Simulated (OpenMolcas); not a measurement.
# Ir²⁺ among point charges: CASSCF and CASPT2 levels and susceptibility

How does a field of 6 point charges split the states of Ir²⁺, and what χT follows?

Method: state-averaged CASSCF and CASPT2, spin-orbit coupling by RASSI with atomic mean-field integrals. Code: OpenMolcas 26.06.

### Step 1. The atom as given

| Item | Value |
| --- | --- |
| Species | Ir²⁺ (iridium, Z = 77, 75 electrons) |
| Basis | ANO-RCC-VTZP [8s7p5d3f1g], 84 functions |
| Scalar Hamiltonian | DKH2, point nucleus |
| Inactive shells | 1s 2s 2p 3s 3p 3d 4s 4p 4d 4f 5s 5p |
| Active space | 7 electrons in 5 orbitals (5d) |
| Some configurations of this space | 5d⁷ |
| Orbitals | optimised for each spin and parity, averaged over all roots |

Outer shells as boxes (Hund's rule):

5d7
```
5d [↑↓][↑↓][↑ ][↑ ][↑ ]
```

The ion sits among 6 point charges of -1.5 e arranged as an octahedron (Oh), 2.04 Å from the ion.

Each step is its own input file, run in one work folder so that later steps find the files of earlier ones. Labels, J, g values, rates, χT and fits are worked out afterwards by a script from the matrices that RASSI stores. The input lists half of the charges; inversion (Group=XYZ) makes the rest.

### Step 2. Basis and integrals

File a.inp:

```
&GATEWAY
Coord
1

Ir 0.0 0.0 0.0
Basis=ANO-RCC-VTZP
Group=XYZ
NoMove
AngMom=0.0 0.0 0.0
AMFI
XField
3 Angstrom 0
2.040000 0.000000 0.000000 -1.500000
0.000000 2.040000 0.000000 -1.500000
0.000000 0.000000 2.040000 -1.500000
&SEWARD
```

Started as:

```
$ OMP_NUM_THREADS=1 MOLCAS_MEM=1689 MOLCAS_PROJECT=a pymolcas a.inp > a.log
```

The log of the run:

```text
Basis set label: IR.ANO-RCC...8S7P5D3F1G.

      Electronic valence basis set:
      ------------------
      Associated Effective Charge  77.000000 au
      Associated Actual Charge     77.000000 au
      Nuclear Model: Point charge

      Shell  nPrim  nBasis  Cartesian Spherical Contaminant
         s      24       8        X
         p      21       7        X
         d      15       5                 X
         f      11       3                 X
         g       4       1                 X
                  Relativistic Douglas-Kroll-Hess integrals:
                    - DKH order of Hamiltonian: 2
                    - DKH order of Properties : 0
                  Atomic mean-field integrals
```

### Step 3. Reference wave functions, quartets of even parity, 10 roots

File a.inp:

```
&RASSCF
FileOrb=start.orb
Symmetry=1
Spin=4
nActEl=7 0 0
Inactive=15 19
Ras2=5 0
CIRoot=10 10 1
SDav=10
CIMx=300
Iter=120 100
PrWF=0.3
OrbListing=Nothing
MaxOrb=0
>>> COPY $Project.JobIph JOB001
```

start.orb holds the contracted functions of the basis, ordered by shell, or the orbitals of the step before.

The log of the run:

```text
Wave function specifications:
      -----------------------------

      Number of closed shell electrons          68
      Number of electrons in active shells       7
      Max number of holes in RAS1 space          0
      Max nr of electrons in RAS3 space          0
      Number of inactive orbitals               34
      Number of active orbitals                  5
      Number of secondary orbitals              45
      Spin quantum number                      1.5
      State symmetry                             1
Orbital specifications:
      -----------------------

      Symmetry species                           1   2
                                                ag  au
      Frozen orbitals                            0   0
      Inactive orbitals                         15  19
      Active orbitals                            5   0
      RAS1 orbitals                              0   0
      RAS2 orbitals                              5   0
      RAS3 orbitals                              0   0
      Secondary orbitals                        22  23
      Deleted orbitals                           0   0
      Number of basis functions                 42  42
      Number of CSFs                            10
      Number of root(s) required                10
      Iter CI   SX   CI       RASSCF       Energy    max ROT     max BLB   max BLB  Level Ln srch  Step   QN
          iter iter root      energy       change     param      element    value   shift minimum  type update
 Nr of preliminary CI iterations:   1
      Total energies have been shifted. Add               -17000.00 au
        1   1   10    0  -814.41735668    0.00E+00   9.93E-02   18  26 1  1.96E-01*  0.27   0.00    SX    NO
        2   1   10    0  -814.46362875   -4.63E-02*  1.98E-02   17  23 2  6.63E-02*  0.33   0.00    SX    NO
        3   1   10    0  -814.46961771   -5.99E-03*  1.51E-02   11  37 2 -3.75E-02*  0.31   0.00    SX    NO
        4   1   10    0  -814.47125196   -1.63E-03*  7.12E-03   13  39 2  2.38E-02*  0.32   0.00    SX    NO
        5   1    9    0  -814.47182440   -5.72E-04*  2.47E-03   11  37 2 -1.59E-02*  0.31   0.62    QN   YES
        6   1    8    0  -814.47220140   -3.77E-04*  1.03E-03   18  26 1  1.82E-03*  0.31   1.04    QN   YES
        7   1    7    0  -814.47220889   -7.49E-06*  5.57E-04   20  28 1  5.84E-04*  0.31   1.54    LS   YES
        8   1    7    0  -814.47220995   -1.06E-06*  1.28E-04   13  39 2  4.05E-04*  0.31   1.00    QN   YES
        9   1    6    0  -814.47221020   -2.51E-07*  2.15E-05   13  39 2  3.36E-05   0.31   1.10    QN   YES
       10   1    5    0  -814.47221020   -3.48E-09   3.15E-06   17  23 2 -7.13E-06   0.31   1.12    QN   YES
      Convergence after 10 iterations
       11   1    5    0  -814.47221020   -1.82E-10   3.15E-06   17  23 2 -1.73E-06   0.31   1.12    QN   YES
      Natural orbitals and occupation numbers for root  1
      sym 1:   1.059215   1.940785   1.000000   1.940785   1.059215
      Natural orbitals and occupation numbers for root  2
      sym 1:   1.941896   1.058104   1.058104   1.941896   1.000000
      Natural orbitals and occupation numbers for root  3
      sym 1:   1.942074   1.942074   1.057926   1.057926   1.000000
::    RASSCF root number  1 Total energy: -17814.52253244
::    RASSCF root number  2 Total energy: -17814.52253244
::    RASSCF root number  3 Total energy: -17814.52253244
::    RASSCF root number  4 Total energy: -17814.47917412
::    RASSCF root number  5 Total energy: -17814.47917412
::    RASSCF root number  6 Total energy: -17814.47917412
::    RASSCF root number  7 Total energy: -17814.42937679
::    RASSCF root number  8 Total energy: -17814.42937679
::    RASSCF root number  9 Total energy: -17814.42937679
::    RASSCF root number 10 Total energy: -17814.42885199
```

### Step 4. Reference wave functions, doublets of even parity, 40 roots

File a.inp:

```
&RASSCF
FileOrb=start.orb
Symmetry=1
Spin=2
nActEl=7 0 0
Inactive=15 19
Ras2=5 0
CIRoot=40 40 1
SDav=40
CIMx=300
Iter=120 100
PrWF=0.3
OrbListing=Nothing
MaxOrb=0
>>> COPY $Project.JobIph JOB002
```

The log of the run:

```text
Wave function specifications:
      -----------------------------

      Number of closed shell electrons          68
      Number of electrons in active shells       7
      Max number of holes in RAS1 space          0
      Max nr of electrons in RAS3 space          0
      Number of inactive orbitals               34
      Number of active orbitals                  5
      Number of secondary orbitals              45
      Spin quantum number                      0.5
      State symmetry                             1
Orbital specifications:
      -----------------------

      Symmetry species                           1   2
                                                ag  au
      Frozen orbitals                            0   0
      Inactive orbitals                         15  19
      Active orbitals                            5   0
      RAS1 orbitals                              0   0
      RAS2 orbitals                              5   0
      RAS3 orbitals                              0   0
      Secondary orbitals                        22  23
      Deleted orbitals                           0   0
      Number of basis functions                 42  42
      Number of CSFs                            40
      Number of root(s) required                40
      Iter CI   SX   CI       RASSCF       Energy    max ROT     max BLB   max BLB  Level Ln srch  Step   QN
          iter iter root      energy       change     param      element    value   shift minimum  type update
 Nr of preliminary CI iterations:   1
      Total energies have been shifted. Add               -17000.00 au
        1   1    9    0  -814.38757346    0.00E+00  -5.07E-03   20  28 1 -7.90E-03*  0.31   0.00    SX    NO
        2   1    9    0  -814.38785116   -2.78E-04* -8.68E-04   17  23 2 -4.12E-03*  0.30   0.00    SX    NO
        3   1    8    0  -814.38787557   -2.44E-05*  6.54E-04   16  39 2  1.68E-03*  0.30   0.00    SX    NO
        4   1    8    0  -814.38787965   -4.08E-06*  1.86E-04   17  23 2 -1.11E-03*  0.30   0.00    SX    NO
        5   1    7    0  -814.38788078   -1.14E-06*  1.08E-04   16  39 2  7.05E-04*  0.30   0.63    QN   YES
        6   1    6    0  -814.38788152   -7.33E-07*  3.39E-05   16  24 1 -4.14E-05   0.30   1.04    QN   YES
        7   1    5    0  -814.38788153   -1.29E-08*  1.64E-05   20  28 1  1.81E-05   0.30   1.46    QN   YES
        8   1    4    0  -814.38788153   -1.87E-09   2.09E-06   20  28 1  3.24E-06   0.30   1.03    QN   YES
      Convergence after  8 iterations
        9   1    4    0  -814.38788153   -1.09E-11   2.09E-06   20  28 1  8.81E-07   0.30   1.03    QN   YES
      Natural orbitals and occupation numbers for root  1
      sym 1:   1.981161   1.953138   0.096341   1.964815   1.004544
      Natural orbitals and occupation numbers for root  2
      sym 1:   1.979605   0.096341   1.967928   1.951582   1.004544
      Natural orbitals and occupation numbers for root  3
      sym 1:   1.978899   1.084387   1.004745   1.910133   1.021836
::    RASSCF root number  1 Total energy: -17814.49230377
::    RASSCF root number  2 Total energy: -17814.49230377
::    RASSCF root number  3 Total energy: -17814.45759299
::    RASSCF root number  4 Total energy: -17814.45759299
::    RASSCF root number  5 Total energy: -17814.45759299
::    RASSCF root number  6 Total energy: -17814.45261558
::    RASSCF root number  7 Total energy: -17814.45261558
::    RASSCF root number  8 Total energy: -17814.45261558
::    RASSCF root number  9 Total energy: -17814.43488909
::    RASSCF root number 10 Total energy: -17814.43488909
::    RASSCF root number 11 Total energy: -17814.43488909
::    RASSCF root number 12 Total energy: -17814.42205613
::    RASSCF root number 13 Total energy: -17814.41127057
::    RASSCF root number 14 Total energy: -17814.41127057
::    RASSCF root number 15 Total energy: -17814.41127057
::    RASSCF root number 16 Total energy: -17814.40724720
::    RASSCF root number 17 Total energy: -17814.40724720
::    RASSCF root number 18 Total energy: -17814.40724720
::    RASSCF root number 19 Total energy: -17814.40070027
::    RASSCF root number 20 Total energy: -17814.40070027
::    RASSCF root number 21 Total energy: -17814.38473092
::    RASSCF root number 22 Total energy: -17814.38473092
::    RASSCF root number 23 Total energy: -17814.38473092
::    RASSCF root number 24 Total energy: -17814.37716305
::    RASSCF root number 25 Total energy: -17814.37716305
::    RASSCF root number 26 Total energy: -17814.37716305
::    RASSCF root number 27 Total energy: -17814.36776858
::    RASSCF root number 28 Total energy: -17814.36776858
::    RASSCF root number 29 Total energy: -17814.36214185
::    RASSCF root number 30 Total energy: -17814.36214185
```

(Part 1 of 2 ends here.)

Of two timed runs behind this, the shorter took 11 s of wall time and the longer 15 s, on one thread of Intel Xeon Platinum 8375C (Ice Lake). The hosts were shared with other jobs, which can slow a run.
